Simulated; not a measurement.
**HfI2F2: one molecule under many settings**

How do the results and run time of HfI2F2 respond when the settings are drawn wide?

The runs use an electronic-structure code, Gaussian basis; the settings change from run to run.

## Step 1: The geometry

The structure was relaxed beforehand with PBE0-D4 in a triple-zeta def2 set. Hf, I take a core potential in def2 sets; no spin-orbit term is included.

SMILES `[F][Hf]([F])([I])[I]`, 5 atoms, charge 0, spin multiplicity 1.

Atoms are counted from 1 here; the program's logs count them from 0.

Bond lengths: F1–Hf2 1.881 Å, Hf2–F3 1.881 Å, Hf2–I4 2.698 Å, Hf2–I5 2.698 Å. Angles: F1–Hf2–F3 107.9°, F1–Hf2–I4 109.5°, F1–Hf2–I5 109.5°, F3–Hf2–I4 109.5°, F3–Hf2–I5 109.5°, I4–Hf2–I5 111.0°.

## Step 2: PBE-QIDH/def2-mTZVPP

Set apart from the defaults: atoms shaken by 0.03 Å.

in.yaml

```yaml
crystal:
  periodic: [false, false, false]
  atoms:
    - {symbol: F, position_ang: [0.231631, -0.544427, 1.980167]}
    - {symbol: Hf, position_ang: [0.096297, -0.141910, 0.086803]}
    - {symbol: F, position_ang: [1.351391, -1.225998, -0.845190]}
    - {symbol: I, position_ang: [-2.386308, -0.647756, -0.795399]}
    - {symbol: I, position_ang: [0.801424, 2.459179, -0.344303]}
basis:
  gaussian: {orbitals: def2-mTZVPP}
hamiltonian: {xc: {name: PBE-QIDH}}
```

Started as:

```
> dft run in.yaml --threads 4 --pin off --events-out ev --progress --plain --max-ram 10444MiB
```

Log:

```text
Functional definition: PBE-QIDH
  name "PBE-QIDH"
  cite "Brémond, Sancho-García, Pérez-Jiménez & Adamo, J. Chem. Phys. 141, 031101 (2014) doi:10.1063/1.4890314"
  cite "Perdew, Burke & Ernzerhof, Phys. Rev. Lett. 77, 3865 (1996) doi:10.1103/PhysRevLett.77.3865"
  parameter a = 3^(-1/3)
  parameter c = 1/3
  exchange = (1 - a)*pbe_x + a*exact_x
  correlation = (1 - c)*pbe_c + c*(mp2_os + mp2_ss)
1489 factors; integrals over basis functions are off by at most 2.0e-4 eV
mean field evaluation 1: about -22909.2951 eV, gradient 5.1e1 eV
mean field evaluation 2: about -22909.3519 eV, gradient 5.1e1 eV
mean field evaluation 4: about -22914.1034 eV, gradient 1.9e0 eV
mean field evaluation 8: about -22914.1231 eV, gradient 2.7e-1 eV
mean field evaluation 16: about -22914.1234 eV, gradient 2.2e-4 eV
mean field -22914.12343963 eV, -842.0785046556 hartree, gradient 4.5e-6 eV, S^2 0.000000; 0 other end points of the search recorded, 0 dependent functions left out
10 core orbitals not correlated: weight in the atoms' cores, before any rotation towards them, 1.000 or more for the frozen orbitals, at most 0.000 for the correlated occupied ones
reference -22914.12345067 eV, -842.0785050614 hartree; 30, 30 occupied and 116, 116 virtual orbitals, 1489 factors
second order -30.55271946 eV of doubles, -0.00000000 eV of singles
Total energy: -22924.30769049 eV, -842.4527689717 hartree
```

Wall time 11 s (4 threads of Intel Xeon at 2.50GHz, shared host).

## Step 3: revPBE/def2-TZVPD

Options: charge +1, multiplicity 2, restricted open-shell orbitals, atoms shaken by 0.03 Å, high accuracy, the search for lower states set to light.

in.yaml

```yaml
crystal:
  periodic: [false, false, false]
  atoms:
    - {symbol: F, position_ang: [0.197792, -0.560710, 1.884288]}
    - {symbol: Hf, position_ang: [0.133981, -0.138051, 0.031328]}
    - {symbol: F, position_ang: [1.364156, -1.261077, -0.796564]}
    - {symbol: I, position_ang: [-2.350990, -0.604850, -0.861487]}
    - {symbol: I, position_ang: [0.759776, 2.449993, -0.334738]}
basis:
  gaussian: {orbitals: def2-TZVPD}
total_charge: 1
magnetization: {spin_polarized: false, initial_magnetization: 1}
hamiltonian: {xc: {name: revPBE}}
accuracy: high
scf: {lower_state_search: light}
output: {forces: true}
```

The command is unchanged.

Log, shortened:

```text
Functional definition: revPBE
  name "revPBE"
  cite "Zhang & Yang, Phys. Rev. Lett. 80, 890 (1998) doi:10.1103/PhysRevLett.80.890"
  cite "Perdew, Burke & Ernzerhof, Phys. Rev. Lett. 77, 3865 (1996) doi:10.1103/PhysRevLett.77.3865"
[...]
4043 factors; integrals over basis functions are off by at most 1.1e-6 eV
[...]
mean field -22945.88854466 eV, -843.2458507344 hartree, gradient 2.6e-8 eV, S^2 0.750000; 9 other end points of the search recorded, 0 dependent functions left out
[...]
reference -22945.88855229 eV, -843.2458510149 hartree; 40, 39 occupied and 201, 202 virtual orbitals, 4043 factors
Total energy: -22945.88855229 eV, -843.2458510149 hartree
Atom 0 at     0.197792    -0.560710     1.884288 Å, force    -0.067911     0.195056    -0.516823 eV/Å
Atom 1 at     0.133981    -0.138051     0.031328 Å, force     0.623707    -0.898964     1.572519 eV/Å
Atom 2 at     1.364156    -1.261077    -0.796564 Å, force     0.363862    -0.298632    -0.383209 eV/Å
Atom 3 at    -2.350990    -0.604850    -0.861487 Å, force    -1.031754    -0.038365    -0.443070 eV/Å
Atom 4 at     0.759776     2.449993    -0.334738 Å, force     0.112096     1.040905    -0.229416 eV/Å
Dipole moment:    -0.294858     0.361884    -0.269724 e Å
```

Wall time 1.9 min (4 threads of Intel Xeon at 2.50GHz, shared host); peak memory 1.8 GiB.

Largest force 1.916 eV/Å.

## Step 4: revPBE0/def2-mTZVPP

Options: charge -1, multiplicity 2, restricted open-shell orbitals.

in.yaml

```yaml
crystal:
  periodic: [false, false, false]
  atoms:
    - {symbol: F, position_ang: [0.209189, -0.524670, 1.899742]}
    - {symbol: Hf, position_ang: [0.111256, -0.129040, 0.063377]}
    - {symbol: F, position_ang: [1.342369, -1.233654, -0.832469]}
    - {symbol: I, position_ang: [-2.379859, -0.643836, -0.836225]}
    - {symbol: I, position_ang: [0.766845, 2.457600, -0.335926]}
basis:
  gaussian: {orbitals: def2-mTZVPP}
total_charge: -1
magnetization: {spin_polarized: false, initial_magnetization: 1}
hamiltonian: {xc: {name: revPBE0}}
output: {forces: true}
```

Launched as before.

Log, shortened:

```text
Functional definition: revPBE0
  name "revPBE0"
  cite "Zhang & Yang, Phys. Rev. Lett. 80, 890 (1998) doi:10.1103/PhysRevLett.80.890"
  cite "Adamo & Barone, J. Chem. Phys. 110, 6158 (1999) doi:10.1063/1.478522"
  cite "Perdew, Burke & Ernzerhof, Phys. Rev. Lett. 77, 3865 (1996) doi:10.1103/PhysRevLett.77.3865"
[...]
1489 factors; integrals over basis functions are off by at most 2.0e-4 eV
[...]
mean field -22949.07498581 eV, -843.3629502867 hartree, gradient 1.2e-5 eV, S^2 0.750000; 6 other end points of the search recorded, 0 dependent functions left out
[...]
reference -22949.07502097 eV, -843.3629515790 hartree; 41, 40 occupied and 115, 116 virtual orbitals, 1489 factors
Total energy: -22949.07502097 eV, -843.3629515790 hartree
Atom 0 at     0.209189    -0.524670     1.899742 Å, force    -0.071513    -0.227717     1.861444 eV/Å
Atom 1 at     0.111256    -0.129040     0.063377 Å, force     0.196481    -0.221831     0.139053 eV/Å
Atom 2 at     1.342369    -1.233654    -0.832469 Å, force     1.154652    -0.994876    -1.094962 eV/Å
Atom 3 at    -2.379859    -0.643836    -0.836225 Å, force    -1.558004    -0.182775    -0.598752 eV/Å
Atom 4 at     0.766845     2.457600    -0.335926 Å, force     0.278385     1.627199    -0.306783 eV/Å
Dipole moment:     0.076489    -0.086324     0.054124 e Å
```

Run time: 32 s. Hardware: 4 threads of Intel Xeon at 2.50GHz, shared host; peak memory 0.68 GiB.

Largest force 1.877 eV/Å.

## Step 5: r2SCANh/def2-mTZVP

Changes to in.yaml since step 4:

```diff
@@ -9,6 +9,4 @@
 basis:
-  gaussian: {orbitals: def2-mTZVPP}
-total_charge: -1
-magnetization: {spin_polarized: false, initial_magnetization: 1}
-hamiltonian: {xc: {name: revPBE0}}
+  gaussian: {orbitals: def2-mTZVP}
+hamiltonian: {xc: {name: r2SCANh}}
 output: {forces: true}
```

The command is unchanged.

Log, shortened:

```text
Functional definition: r2SCANh
  name "r2SCANh"
  cite "Bursch, Neugebauer, Ehlert & Grimme, J. Chem. Phys. 156, 134105 (2022) doi:10.1063/5.0086040"
  cite "Furness, Kaplan, Ning, Perdew & Sun, J. Phys. Chem. Lett. 11, 8208 (2020) doi:10.1021/acs.jpclett.0c02405"
  cite "Furness, Kaplan, Ning, Perdew & Sun, J. Phys. Chem. Lett. 11, 9248 (2020) doi:10.1021/acs.jpclett.0c03077"
  parent r2scan
[...]
1240 factors; their error is unknown
[...]
mean field -22951.76403133 eV, -843.4617708871 hartree, gradient 2.4e-5 eV, S^2 0.000000; 0 other end points of the search recorded, 0 dependent functions left out
[...]
reference -22951.76404214 eV, -843.4617712843 hartree; 40, 40 occupied and 106, 106 virtual orbitals, 1240 factors
Total energy: -22951.76404214 eV, -843.4617712843 hartree
Atom 0 at     0.209189    -0.524670     1.899742 Å, force     0.019774    -0.039763     0.122385 eV/Å
Atom 1 at     0.111256    -0.129040     0.063377 Å, force    -0.003702     0.004032    -0.002582 eV/Å
Atom 2 at     1.342369    -1.233654    -0.832469 Å, force     0.089291    -0.083257    -0.045228 eV/Å
Atom 3 at    -2.379859    -0.643836    -0.836225 Å, force    -0.166390    -0.052575    -0.055367 eV/Å
Atom 4 at     0.766845     2.457600    -0.335926 Å, force     0.061026     0.171563    -0.019208 eV/Å
Dipole moment:    -0.084479     0.095386    -0.059790 e Å
```

It took 8.5 s on 4 threads of Intel Xeon at 2.50GHz, shared host.

Largest force 0.183 eV/Å, dipole 0.68 D.

## Step 6: revPBE0/def2-mTZVPP

Set apart from the defaults: multiplicity 3, restricted open-shell orbitals, atoms shaken by 0.15 Å, density fitting with def2-universal-jkfit, D3(BJ) with three-body dispersion.

in.yaml

```yaml
crystal:
  periodic: [false, false, false]
  atoms:
    - {symbol: F, position_ang: [0.314529, -0.499348, 1.787042]}
    - {symbol: Hf, position_ang: [0.475238, -0.217425, 0.124240]}
    - {symbol: F, position_ang: [1.110181, -1.185475, -0.874694]}
    - {symbol: I, position_ang: [-2.313825, -0.709199, -1.102953]}
    - {symbol: I, position_ang: [0.837320, 2.691606, -0.351377]}
basis:
  gaussian: {orbitals: def2-mTZVPP, fitting: {mean_field: def2-universal-jkfit}}
magnetization: {spin_polarized: false, initial_magnetization: 2}
hamiltonian: {xc: {name: revPBE0}, dispersion: d3bjatm}
output: {forces: true}
```

The command is unchanged.

Log, shortened:

```text
Functional definition: revPBE0
  name "revPBE0"
  cite "Zhang & Yang, Phys. Rev. Lett. 80, 890 (1998) doi:10.1103/PhysRevLett.80.890"
  cite "Adamo & Barone, J. Chem. Phys. 110, 6158 (1999) doi:10.1063/1.478522"
  cite "Perdew, Burke & Ernzerhof, Phys. Rev. Lett. 77, 3865 (1996) doi:10.1103/PhysRevLett.77.3865"
[...]
817 factors; integrals over basis functions are off by at most 1.6e0 eV
[...]
mean field -22939.88799469 eV, -843.0253345903 hartree, gradient 6.6e-6 eV, S^2 2.000000; 10 other end points of the search recorded, 0 dependent functions left out
[...]
reference -22939.88804891 eV, -843.0253365830 hartree; 41, 39 occupied and 115, 117 virtual orbitals, 817 factors
Total energy: -22940.16108333 eV, -843.0353704129 hartree
Atom 0 at     0.314529    -0.499348     1.787042 Å, force    -0.474383    -2.665961    10.135387 eV/Å
Atom 1 at     0.475238    -0.217425     0.124240 Å, force   -10.448538    19.883126     6.826545 eV/Å
Atom 2 at     1.110181    -1.185475    -0.874694 Å, force    11.376455   -17.617763   -16.611183 eV/Å
Atom 3 at    -2.313825    -0.709199    -1.102953 Å, force     0.010121     0.514169    -0.113600 eV/Å
Atom 4 at     0.837320     2.691606    -0.351377 Å, force    -0.463655    -0.113571    -0.237149 eV/Å
Dipole moment:     0.100368    -0.261116    -0.062677 e Å
```

Wall time 68 s (4 threads of Intel Xeon at 2.50GHz, shared host); peak memory 0.85 GiB.

Largest force 26.753 eV/Å, dipole 1.38 D.

## Step 7: rPW86-PBE/def2-SVPD

Options: rVV10 dispersion.

in.yaml

```yaml
crystal:
  periodic: [false, false, false]
  atoms:
    - {symbol: F, position_ang: [0.209189, -0.524670, 1.899742]}
    - {symbol: Hf, position_ang: [0.111256, -0.129040, 0.063377]}
    - {symbol: F, position_ang: [1.342369, -1.233654, -0.832469]}
    - {symbol: I, position_ang: [-2.379859, -0.643836, -0.836225]}
    - {symbol: I, position_ang: [0.766845, 2.457600, -0.335926]}
basis:
  gaussian: {orbitals: def2-SVPD}
hamiltonian: {xc: {name: rPW86-PBE}, dispersion: rvv10}
output: {forces: true}
```

Launched as before.

Log, shortened:

```text
Functional definition: rPW86-PBE+rVV10
  name "rPW86-PBE+rVV10"
  cite "Murray, Lee & Langreth, J. Chem. Theory Comput. 5, 2754 (2009) doi:10.1021/ct900365q"
  cite "Perdew, Burke & Ernzerhof, Phys. Rev. Lett. 77, 3865 (1996) doi:10.1103/PhysRevLett.77.3865"
  cite "Vydrov & Van Voorhis, J. Chem. Phys. 133, 244103 (2010) doi:10.1063/1.3521275"
  cite "Sabatini, Gorni & de Gironcoli, Phys. Rev. B 87, 041108(R) (2013) doi:10.1103/PhysRevB.87.041108"
  parent "pbe"
[...]
1452 factors; their error is unknown
[...]
mean field -22964.06410797 eV, -843.9137903662 hartree, gradient 4.2e-5 eV, S^2 0.000000; 0 other end points of the search recorded, 0 dependent functions left out
[...]
reference -22964.06426878 eV, -843.9137962759 hartree; 40, 40 occupied and 111, 111 virtual orbitals, 1452 factors
Total energy: -22964.06426878 eV, -843.9137962759 hartree
Atom 0 at     0.209189    -0.524670     1.899742 Å, force     0.053681    -0.244109     1.175751 eV/Å
Atom 1 at     0.111256    -0.129040     0.063377 Å, force    -0.562192     0.634474    -0.397808 eV/Å
Atom 2 at     1.342369    -1.233654    -0.832469 Å, force     0.783313    -0.700608    -0.583464 eV/Å
Atom 3 at    -2.379859    -0.643836    -0.836225 Å, force    -0.371230    -0.075343    -0.134416 eV/Å
Atom 4 at     0.766845     2.457600    -0.335926 Å, force     0.096429     0.385586    -0.060062 eV/Å
Dipole moment:    -0.075158     0.084860    -0.053192 e Å
```

Run time: 14 s. Hardware: 4 threads of Intel Xeon at 2.50GHz, shared host.

Largest force 1.202 eV/Å, dipole 0.60 D.

## Step 8: r2SCAN/def2-mTZVPP

Changes to in.yaml since step 7:

```diff
@@ -9,4 +9,4 @@
 basis:
-  gaussian: {orbitals: def2-SVPD}
-hamiltonian: {xc: {name: rPW86-PBE}, dispersion: rvv10}
+  gaussian: {orbitals: def2-mTZVPP}
+hamiltonian: {xc: {name: r2SCAN}}
 output: {forces: true}
```

Same command.

Log, shortened:

```text
Functional definition: r2SCAN
  name "r2SCAN"
  cite "Furness, Kaplan, Ning, Perdew & Sun, J. Phys. Chem. Lett. 11, 8208 (2020) doi:10.1021/acs.jpclett.0c02405"
  cite "Furness, Kaplan, Ning, Perdew & Sun, J. Phys. Chem. Lett. 11, 9248 (2020) doi:10.1021/acs.jpclett.0c03077"
  parent r2scan
[...]
1258 factors; their error is unknown
[...]
mean field -22953.42568955 eV, -843.5228357003 hartree, gradient 7.4e-6 eV, S^2 0.000000; 0 other end points of the search recorded, 0 dependent functions left out
[...]
reference -22953.42570043 eV, -843.5228360999 hartree; 40, 40 occupied and 116, 116 virtual orbitals, 1258 factors
Total energy: -22953.42570043 eV, -843.5228360999 hartree
Atom 0 at     0.209189    -0.524670     1.899742 Å, force     0.030677    -0.078219     0.292184 eV/Å
Atom 1 at     0.111256    -0.129040     0.063377 Å, force    -0.080689     0.090941    -0.057064 eV/Å
Atom 2 at     1.342369    -1.233654    -0.832469 Å, force     0.204135    -0.186745    -0.126041 eV/Å
Atom 3 at    -2.379859    -0.643836    -0.836225 Å, force    -0.228326    -0.062074    -0.078590 eV/Å
Atom 4 at     0.766845     2.457600    -0.335926 Å, force     0.074203     0.236097    -0.030489 eV/Å
Dipole moment:    -0.050235     0.056729    -0.035555 e Å
```

It took 8.5 s on 4 threads of Intel Xeon at 2.50GHz, shared host.

Largest force 0.304 eV/Å, dipole 0.40 D.

## Step 9: r2SCANh/def2-TZVP

Changes to in.yaml since step 8:

```diff
@@ -9,4 +9,3 @@
 basis:
-  gaussian: {orbitals: def2-mTZVPP}
-hamiltonian: {xc: {name: r2SCAN}}
-output: {forces: true}
+  gaussian: {orbitals: def2-TZVP}
+hamiltonian: {xc: {name: r2SCANh}}
```

Same command.

Log, shortened:

```text
Functional definition: r2SCANh
  name "r2SCANh"
  cite "Bursch, Neugebauer, Ehlert & Grimme, J. Chem. Phys. 156, 134105 (2022) doi:10.1063/5.0086040"
  cite "Furness, Kaplan, Ning, Perdew & Sun, J. Phys. Chem. Lett. 11, 8208 (2020) doi:10.1021/acs.jpclett.0c02405"
  cite "Furness, Kaplan, Ning, Perdew & Sun, J. Phys. Chem. Lett. 11, 9248 (2020) doi:10.1021/acs.jpclett.0c03077"
  parent r2scan
[...]
1391 factors; their error is unknown
[...]
mean field -22957.28121949 eV, -843.6645238122 hartree, gradient 1.6e-5 eV, S^2 0.000000; 0 other end points of the search recorded, 0 dependent functions left out
reference -22957.28123100 eV, -843.6645242351 hartree; 40, 40 occupied and 162, 162 virtual orbitals, 1391 factors
Total energy: -22957.28123100 eV, -843.6645242351 hartree
```

Run time: 11 s. Hardware: 4 threads of Intel Xeon at 2.50GHz, shared host; peak memory 0.55 GiB.

## Step 10: All runs side by side

| level | charge | multiplicity | geometry | functions | energy (eV) | time |
| --- | --- | --- | --- | --- | --- | --- |
| PBE-QIDH/def2-mTZVPP | 0 | 1 | shaken | 156 | -22924.308 | 11 s |
| revPBE/def2-TZVPD | 1 | 2 | shaken | 241 | -22945.889 | 1.9 min |
| revPBE0/def2-mTZVPP | -1 | 2 | relaxed | 156 | -22949.075 | 32 s |
| r2SCANh/def2-mTZVP | 0 | 1 | relaxed | 146 | -22951.764 | 8.5 s |
| revPBE0/def2-mTZVPP | 0 | 3 | shaken | 156 | -22940.161 | 68 s |
| rPW86-PBE/def2-SVPD | 0 | 1 | relaxed | 151 | -22964.064 | 14 s |
| r2SCAN/def2-mTZVPP | 0 | 1 | relaxed | 156 | -22953.426 | 8.5 s |
| r2SCANh/def2-TZVP | 0 | 1 | relaxed | 202 | -22957.281 | 11 s |

## Step 11: What came out

```
                                         quantity                       value
                                             runs                           8
                                         quickest   r2SCANh/def2-mTZVP, 8.5 s
                                          slowest  revPBE/def2-TZVPD, 1.9 min
spread of total energies, same state and geometry                     12.3 eV
                  dipole, same state and geometry              0.40 to 0.68 D
```

In words: Run time spans a factor of 14, from r2SCANh/def2-mTZVP to revPBE/def2-TZVPD. The jobs differ in tasks and options as well as level. At the PBE0-D4/def2-TZVP geometry and in the same state, runs without warnings or point charges leave forces up to 1.20 eV/Å (rPW86-PBE/def2-SVPD). At that geometry and state the dipole changes by 68 % between the lowest and highest value.
